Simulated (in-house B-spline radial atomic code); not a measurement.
# Bh⁶³⁺: ionisation energy by several methods

Wanted: one ionisation energy, Bh⁶³⁺ to configuration [Kr] 4d7, up the ladder of functionals.

Program: in-house B-spline radial atomic code version 1. Level of theory: scalar-relativistic (X2C), several functionals, spin-polarised; spherical all-electron atom at the radial basis limit. These are calculated values, not measurements, unless marked.

## (1) Starting point

| Property | Result |
| --- | --- |
| element | bohrium (Z = 107) |
| charge | +63 |
| electrons | 44 |
| configuration | [Kr] 4d8 |
| nucleus | Fermi, rms radius 5.973 fm |

The outer shells:

[Kr] 4d8
```
[Kr] core
4d [↑↓][↑↓][↑↓][↑ ][↑ ]
```

Where spins are not typed, each open shell is filled with up spins first.

## (2) OLYP, a GGA

Input settings:

```ini
Z = 107
electrons = 44.0
configuration = [Kr] 4d8
hamiltonian = x2c
method = optx,lyp
spin_polarised = True
nucleus = fermi
rms_radius = 5.973322202599964
mass_number = 270
atomic_mass = 270.133366
speed_of_light = 137.035999084
```

From the run's result record (rounded, not every field):

```text
{
  "status": "converged",
  "scf [iteration, energy, orbital gradient]": [
    [1, -38188.3318357, 16.2],
    [2, -38366.138711, 2.14],
    [3, -38370.933289, 0.876],
    [4, -38371.7491739, 0.359],
    [5, -38371.9086743, 0.0635],
    [6, -38371.9141904, 0.000386],
    [7, -38371.9141906, 6.23e-06],
    [8, -38371.9141906, 2.11e-07]
  ],
  "energy [hartree]": {"total": -38371.9141906, "kinetic": 53363.9219381, "nuclear": -98346.1855801, "coulomb": 7118.41163217, "xc": -508.062180784},
  "orbitals [hartree, bohr; first row names the columns]": [
    ["name", "occ", "eps", "<r>", "<r^2>", "<1/r>", "r_max"],
    ["1s up", 1.0, -6339.0391, 0.0096558, 0.00014005, 204.19, 0.0047927],
    ["1s down", 1.0, -6339.0362, 0.0096558, 0.00014005, 204.19, 0.0047927],
    ["2s up", 1.0, -1368.4381, 0.043605, 0.0023338, 50.457, 0.037206],
    ["2s down", 1.0, -1368.3011, 0.043603, 0.0023336, 50.462, 0.037204],
    ["2p up", 3.0, -1104.8871, 0.042958, 0.0022893, 30.7, 0.032722],
    ["2p down", 3.0, -1104.7621, 0.042955, 0.002289, 30.703, 0.032719],
    ["3s up", 1.0, -457.27274, 0.11471, 0.015234, 17.306, 0.10745],
    ["3s down", 1.0, -457.19361, 0.1147, 0.015231, 17.305, 0.10746],
    ["3p up", 3.0, -385.57582, 0.12145, 0.017236, 12.161, 0.11306],
    ["3p down", 3.0, -385.4895, 0.12143, 0.017229, 12.162, 0.11307],
    ["3d up", 5.0, -333.15664, 0.11268, 0.014781, 10.594, 0.093717],
    ["3d down", 5.0, -333.02991, 0.11267, 0.014778, 10.594, 0.093741],
    ["4s up", 1.0, -208.40373, 0.23414, 0.062036, 7.7314, 0.23089],
    ["4s down", 1.0, -208.10565, 0.23414, 0.062039, 7.7311, 0.23087],
    ["4p up", 3.0, -182.71926, 0.25146, 0.071923, 5.9373, 0.24884],
    ["4p down", 3.0, -182.42678, 0.2515, 0.071949, 5.9353, 0.24882],
    ["4d up", 5.0, -162.14739, 0.25305, 0.073444, 5.2912, 0.24749],
    ["4d down", 3.0, -161.84901, 0.25312, 0.073489, 5.2899, 0.24749]
  ],
  "sum_r [bohr^k]": {"-1": 1000.446, "1": 6.450809, "2": 1.443712},
  "radius_at_0.001 [bohr]": 0.7337,
  "radius_enclosing [bohr]": {"0.5": 0.1176, "0.9": 0.2981, "0.99": 0.4223},
  "slater [hartree]": {
    "F0(4p up,4p up)": 3.566,
    "F2(4p up,4p up)": 1.8247,
    "F0(4p up,4p down)": 3.5657,
    "F2(4p up,4p down)": 1.8246,
    "F0(4p up,4d up)": 3.5487,
    "F2(4p up,4d up)": 1.7908,
    "G1(4p up,4d up)": 2.229,
    "G3(4p up,4d up)": 1.4268,
    "F0(4p up,4d down)": 3.5482,
    "F2(4p up,4d down)": 1.7905,
    "F0(4p down,4p down)": 3.5654,
    "F2(4p down,4p down)": 1.8245,
    "F0(4p down,4d up)": 3.5484,
    "F2(4p down,4d up)": 1.7907,
    "F0(4p down,4d down)": 3.5479,
    "F2(4p down,4d down)": 1.7904,
    "G1(4p down,4d down)": 2.2287,
    "G3(4p down,4d down)": 1.4265,
    "F0(4d up,4d up)": 3.5449,
    "F2(4d up,4d up)": 1.7873,
    "F4(4d up,4d up)": 1.2181,
    "F0(4d up,4d down)": 3.5445,
    "F2(4d up,4d down)": 1.787,
    "F4(4d up,4d down)": 1.2178,
    "F0(4d down,4d down)": 3.544,
    "F2(4d down,4d down)": 1.7867,
    "F4(4d down,4d down)": 1.2176
  },
  "ionisation_energy [hartree]": 163.476199
}
```

Wall time 0.29 s (1 thread, shared host).

The run also solves the next ion with the same method; the record keeps the difference, ionisation_energy. radius_at_0.001 is where the density falls to 0.001 electrons per bohr³.

Radial density 4πr²n(r) and radial functions P(r) = rR(r):

| r (bohr) | 4πr²n | 4p down | 4d down |
| --- | --- | --- | --- |
| 0.000945 | 84.88 | 0.0360 | 0.0002 |
| 0.00135 | 111.1 | 0.0570 | 0.0004 |
| 0.00194 | 140.2 | 0.0913 | 0.0010 |
| 0.00278 | 166.8 | 0.1461 | 0.0025 |
| 0.00399 | 183.8 | 0.2329 | 0.0062 |
| 0.00572 | 182.7 | 0.3649 | 0.0150 |
| 0.00820 | 162.9 | 0.5537 | 0.0361 |
| 0.0118 | 141.3 | 0.7960 | 0.0855 |
| 0.0169 | 151.0 | 1.0310 | 0.1919 |
| 0.0242 | 197.6 | 1.1152 | 0.4024 |
| 0.0346 | 220.2 | 0.8107 | 0.7584 |
| 0.0497 | 180.9 | -0.0647 | 1.2222 |
| 0.0712 | 180.7 | -1.1657 | 1.4918 |
| 0.102 | 200.8 | -1.3892 | 1.0001 |
| 0.146 | 111.8 | 0.1274 | -0.5179 |
| 0.210 | 92.36 | 2.0822 | -2.0671 |
| 0.301 | 65.11 | 2.0494 | -2.0016 |
| 0.431 | 8.599 | 0.7184 | -0.7895 |
| 0.618 | 0.1286 | 0.0774 | -0.1062 |
| 0.886 | 0.0001013 | 0.0017 | -0.0032 |

Clear maxima of the radial density (full grid of the record): 0.0048, 0.035, 0.085, 0.21 bohr.

X-ray form factor of the spherical density:

| sinθ/λ (1/Å) | f (electrons) |
| --- | --- |
| 0 | 44.000 |
| 0.1 | 43.894 |
| 0.2 | 43.578 |
| 0.3 | 43.059 |
| 0.4 | 42.349 |
| 0.6 | 40.422 |
| 0.8 | 37.958 |
| 1 | 35.151 |
| 1.4 | 29.269 |
| 1.8 | 24.021 |
| 2.5 | 17.771 |
| 4 | 11.638 |
| 6 | 6.703 |

## (3) RPBE, a GGA

Settings: those of step 2 with these lines changed.

```diff
@@ -4,3 +4,3 @@
 hamiltonian = x2c
-method = optx,lyp
+method = rpbe,pbe
 spin_polarised = True
```

From the record:

```text
{
  "status": "converged",
  "iterations": 8,
  "energy [hartree]": {"total": -38366.4801702, "kinetic": 53365.8621921, "nuclear": -98345.700701, "coulomb": 7115.90231023, "xc": -502.543971521},
  "orbitals [hartree, bohr; first row names the columns]": [
    ["name", "occ", "eps", "<r>"],
    ["1s up", 1.0, -6340.2458, 0.0096531],
    ["1s down", 1.0, -6340.2444, 0.0096531],
    ["2s up", 1.0, -1368.0502, 0.0436],
    ["2s down", 1.0, -1367.9209, 0.043598],
    ["2p up", 3.0, -1104.2952, 0.042959],
    ["2p down", 3.0, -1104.1778, 0.042956],
    ["3s up", 1.0, -456.9851, 0.11471],
    ["3s down", 1.0, -456.92108, 0.11471],
    ["3p up", 3.0, -385.24514, 0.12147],
    ["3p down", 3.0, -385.1763, 0.12145],
    ["3d up", 5.0, -332.77509, 0.11272],
    ["3d down", 5.0, -332.66302, 0.11272],
    ["4s up", 1.0, -208.22663, 0.23423],
    ["4s down", 1.0, -207.93769, 0.23424],
    ["4p up", 3.0, -182.54442, 0.2516],
    ["4p down", 3.0, -182.26109, 0.25166],
    ["4d up", 5.0, -161.95512, 0.25327],
    ["4d down", 3.0, -161.66893, 0.25336]
  ],
  "sum_r [bohr^k]": {"-1": 1000.478, "1": 6.454276, "2": 1.445524},
  "ionisation_energy [hartree]": 163.297414
}
```

Wall time 0.15 s (1 thread, shared host).

## (4) BP86, a GGA

Settings: those of step 3 with these lines changed.

```diff
@@ -4,3 +4,3 @@
 hamiltonian = x2c
-method = rpbe,pbe
+method = b88,p86
 spin_polarised = True
```

From the record:

```text
{
  "status": "converged",
  "iterations": 8,
  "energy [hartree]": {"total": -38367.8106973, "kinetic": 53362.6998348, "nuclear": -98342.8939082, "coulomb": 7116.26109459, "xc": -503.877718548},
  "orbitals [hartree, bohr; first row names the columns]": [
    ["name", "occ", "eps", "<r>"],
    ["1s up", 1.0, -6340.5937, 0.0096537],
    ["1s down", 1.0, -6340.5916, 0.0096537],
    ["2s up", 1.0, -1368.0742, 0.043601],
    ["2s down", 1.0, -1367.9464, 0.043599],
    ["2p up", 3.0, -1104.4381, 0.042954],
    ["2p down", 3.0, -1104.3217, 0.042952],
    ["3s up", 1.0, -456.99886, 0.11472],
    ["3s down", 1.0, -456.93242, 0.11471],
    ["3p up", 3.0, -385.29373, 0.12146],
    ["3p down", 3.0, -385.22303, 0.12144],
    ["3d up", 5.0, -332.80166, 0.11272],
    ["3d down", 5.0, -332.69057, 0.11271],
    ["4s up", 1.0, -208.22709, 0.23423],
    ["4s down", 1.0, -207.9454, 0.23423],
    ["4p up", 3.0, -182.55397, 0.25158],
    ["4p down", 3.0, -182.27743, 0.25164],
    ["4d up", 5.0, -161.9608, 0.25324],
    ["4d down", 3.0, -161.68223, 0.25333]
  ],
  "sum_r [bohr^k]": {"-1": 1000.424, "1": 6.453874, "2": 1.445294},
  "ionisation_energy [hartree]": 163.312718
}
```

It took 0.16 s on 1 thread, shared host.

## (5) SCAN, a meta-GGA

Settings: those of step 4 with these lines changed.

```diff
@@ -4,3 +4,3 @@
 hamiltonian = x2c
-method = b88,p86
+method = scan,scan
 spin_polarised = True
```

From the record:

```text
{
  "status": "converged",
  "iterations": 7,
  "energy [hartree]": {"total": -38363.4171449, "kinetic": 53340.2483946, "nuclear": -98319.6835963, "coulomb": 7115.46716319, "xc": -499.44910636},
  "orbitals [hartree, bohr; first row names the columns]": [
    ["name", "occ", "eps", "<r>"],
    ["1s up", 1.0, -6345.2446, 0.0096557],
    ["1s down", 1.0, -6345.2387, 0.0096557],
    ["2s up", 1.0, -1370.4848, 0.043591],
    ["2s down", 1.0, -1370.3775, 0.04359],
    ["2p up", 3.0, -1106.1874, 0.042956],
    ["2p down", 3.0, -1106.0758, 0.042954],
    ["3s up", 1.0, -458.30453, 0.11464],
    ["3s down", 1.0, -458.23613, 0.11464],
    ["3p up", 3.0, -386.18775, 0.12139],
    ["3p down", 3.0, -386.11261, 0.12138],
    ["3d up", 5.0, -333.31329, 0.11273],
    ["3d down", 5.0, -333.18808, 0.11273],
    ["4s up", 1.0, -208.79483, 0.23445],
    ["4s down", 1.0, -208.40146, 0.23449],
    ["4p up", 3.0, -182.97454, 0.25159],
    ["4p down", 3.0, -182.59264, 0.2517],
    ["4d up", 5.0, -162.08737, 0.25335],
    ["4d down", 3.0, -161.70655, 0.25345]
  ],
  "sum_r [bohr^k]": {"-1": 1000.116, "1": 6.455009, "2": 1.445816},
  "ionisation_energy [hartree]": 163.308618
}
```

Wall time 0.24 s (1 thread, shared host).

Meta-GGA runs start from a PBE run whose iterations are not counted.

## (6) BLYP, a GGA

Settings: those of step 5 with these lines changed.

```diff
@@ -4,3 +4,3 @@
 hamiltonian = x2c
-method = scan,scan
+method = b88,lyp
 spin_polarised = True
```

From the record:

```text
{
  "status": "converged",
  "iterations": 8,
  "energy [hartree]": {"total": -38366.6003326, "kinetic": 53361.4036158, "nuclear": -98341.3999861, "coulomb": 7116.04765597, "xc": -502.651618301},
  "orbitals [hartree, bohr; first row names the columns]": [
    ["name", "occ", "eps", "<r>"],
    ["1s up", 1.0, -6340.4692, 0.0096538],
    ["1s down", 1.0, -6340.4671, 0.0096538],
    ["2s up", 1.0, -1368.0558, 0.043602],
    ["2s down", 1.0, -1367.9269, 0.0436],
    ["2p up", 3.0, -1104.4216, 0.042955],
    ["2p down", 3.0, -1104.3043, 0.042953],
    ["3s up", 1.0, -456.96548, 0.11473],
    ["3s down", 1.0, -456.89794, 0.11472],
    ["3p up", 3.0, -385.2681, 0.12147],
    ["3p down", 3.0, -385.19617, 0.12145],
    ["3d up", 5.0, -332.78647, 0.11272],
    ["3d down", 5.0, -332.67399, 0.11272],
    ["4s up", 1.0, -208.19252, 0.23422],
    ["4s down", 1.0, -207.90264, 0.23422],
    ["4p up", 3.0, -182.5177, 0.25162],
    ["4p down", 3.0, -182.23155, 0.25167],
    ["4d up", 5.0, -161.9365, 0.25328],
    ["4d down", 3.0, -161.64808, 0.25335]
  ],
  "sum_r [bohr^k]": {"-1": 1000.409, "1": 6.454385, "2": 1.445671},
  "ionisation_energy [hartree]": 163.277502
}
```

Run time: 0.15 s. Hardware: 1 thread, shared host.

## (7) The ladder

| method | rung | total energy (hartree) | ΔSCF (eV) | −ε highest (eV) | ΔSCF less tabulated (eV) |
| --- | --- | --- | --- | --- | --- |
| OLYP | GGA | -38371.9142 | 4448.41 | 4404.14 (4d down) | +58.41 |
| RPBE | GGA | -38366.4802 | 4443.55 | 4399.24 (4d down) | +53.55 |
| BP86 | GGA | -38367.8107 | 4443.97 | 4399.60 (4d down) | +53.97 |
| BLYP | GGA | -38366.6003 | 4443.01 | 4398.67 (4d down) | +53.01 |
| SCAN | meta-GGA | -38363.4171 | 4443.85 | 4400.26 (4d down) | +53.85 |

What this shows: Tables give 4390 ± 19 eV (tabulated theoretical; NIST Atomic Spectra Database) for the ionisation energy. BLYP misses by +53.01 eV, the least, and OLYP by +58.41 eV (1.3 %), the most. All methods miss on the same side by much the same amount, which points to something that they share. Relativistic terms that these runs lack can be as large as the gaps between close methods, so the nearest may be so by luck. Spin-orbit coupling is left out. Open shells are averaged (over orientations, and over spins where the run is restricted), while tables refer to the lowest levels.

Members of this set that are not shown: 2 used exact exchange with fractional occupations of an open shell, which is unsound here.

Cost against accuracy (CPU time on one thread of a shared host; * marks runs that also wrote radial tables):

| method | CPU time | miss (eV) |
| --- | --- | --- |
| RPBE | 0.15 s | +53.55 |
| BLYP | 0.15 s | +53.01 |
| BP86 | 0.16 s | +53.97 |
| SCAN | 0.24 s | +53.85 |
| OLYP* | 0.29 s | +58.41 |
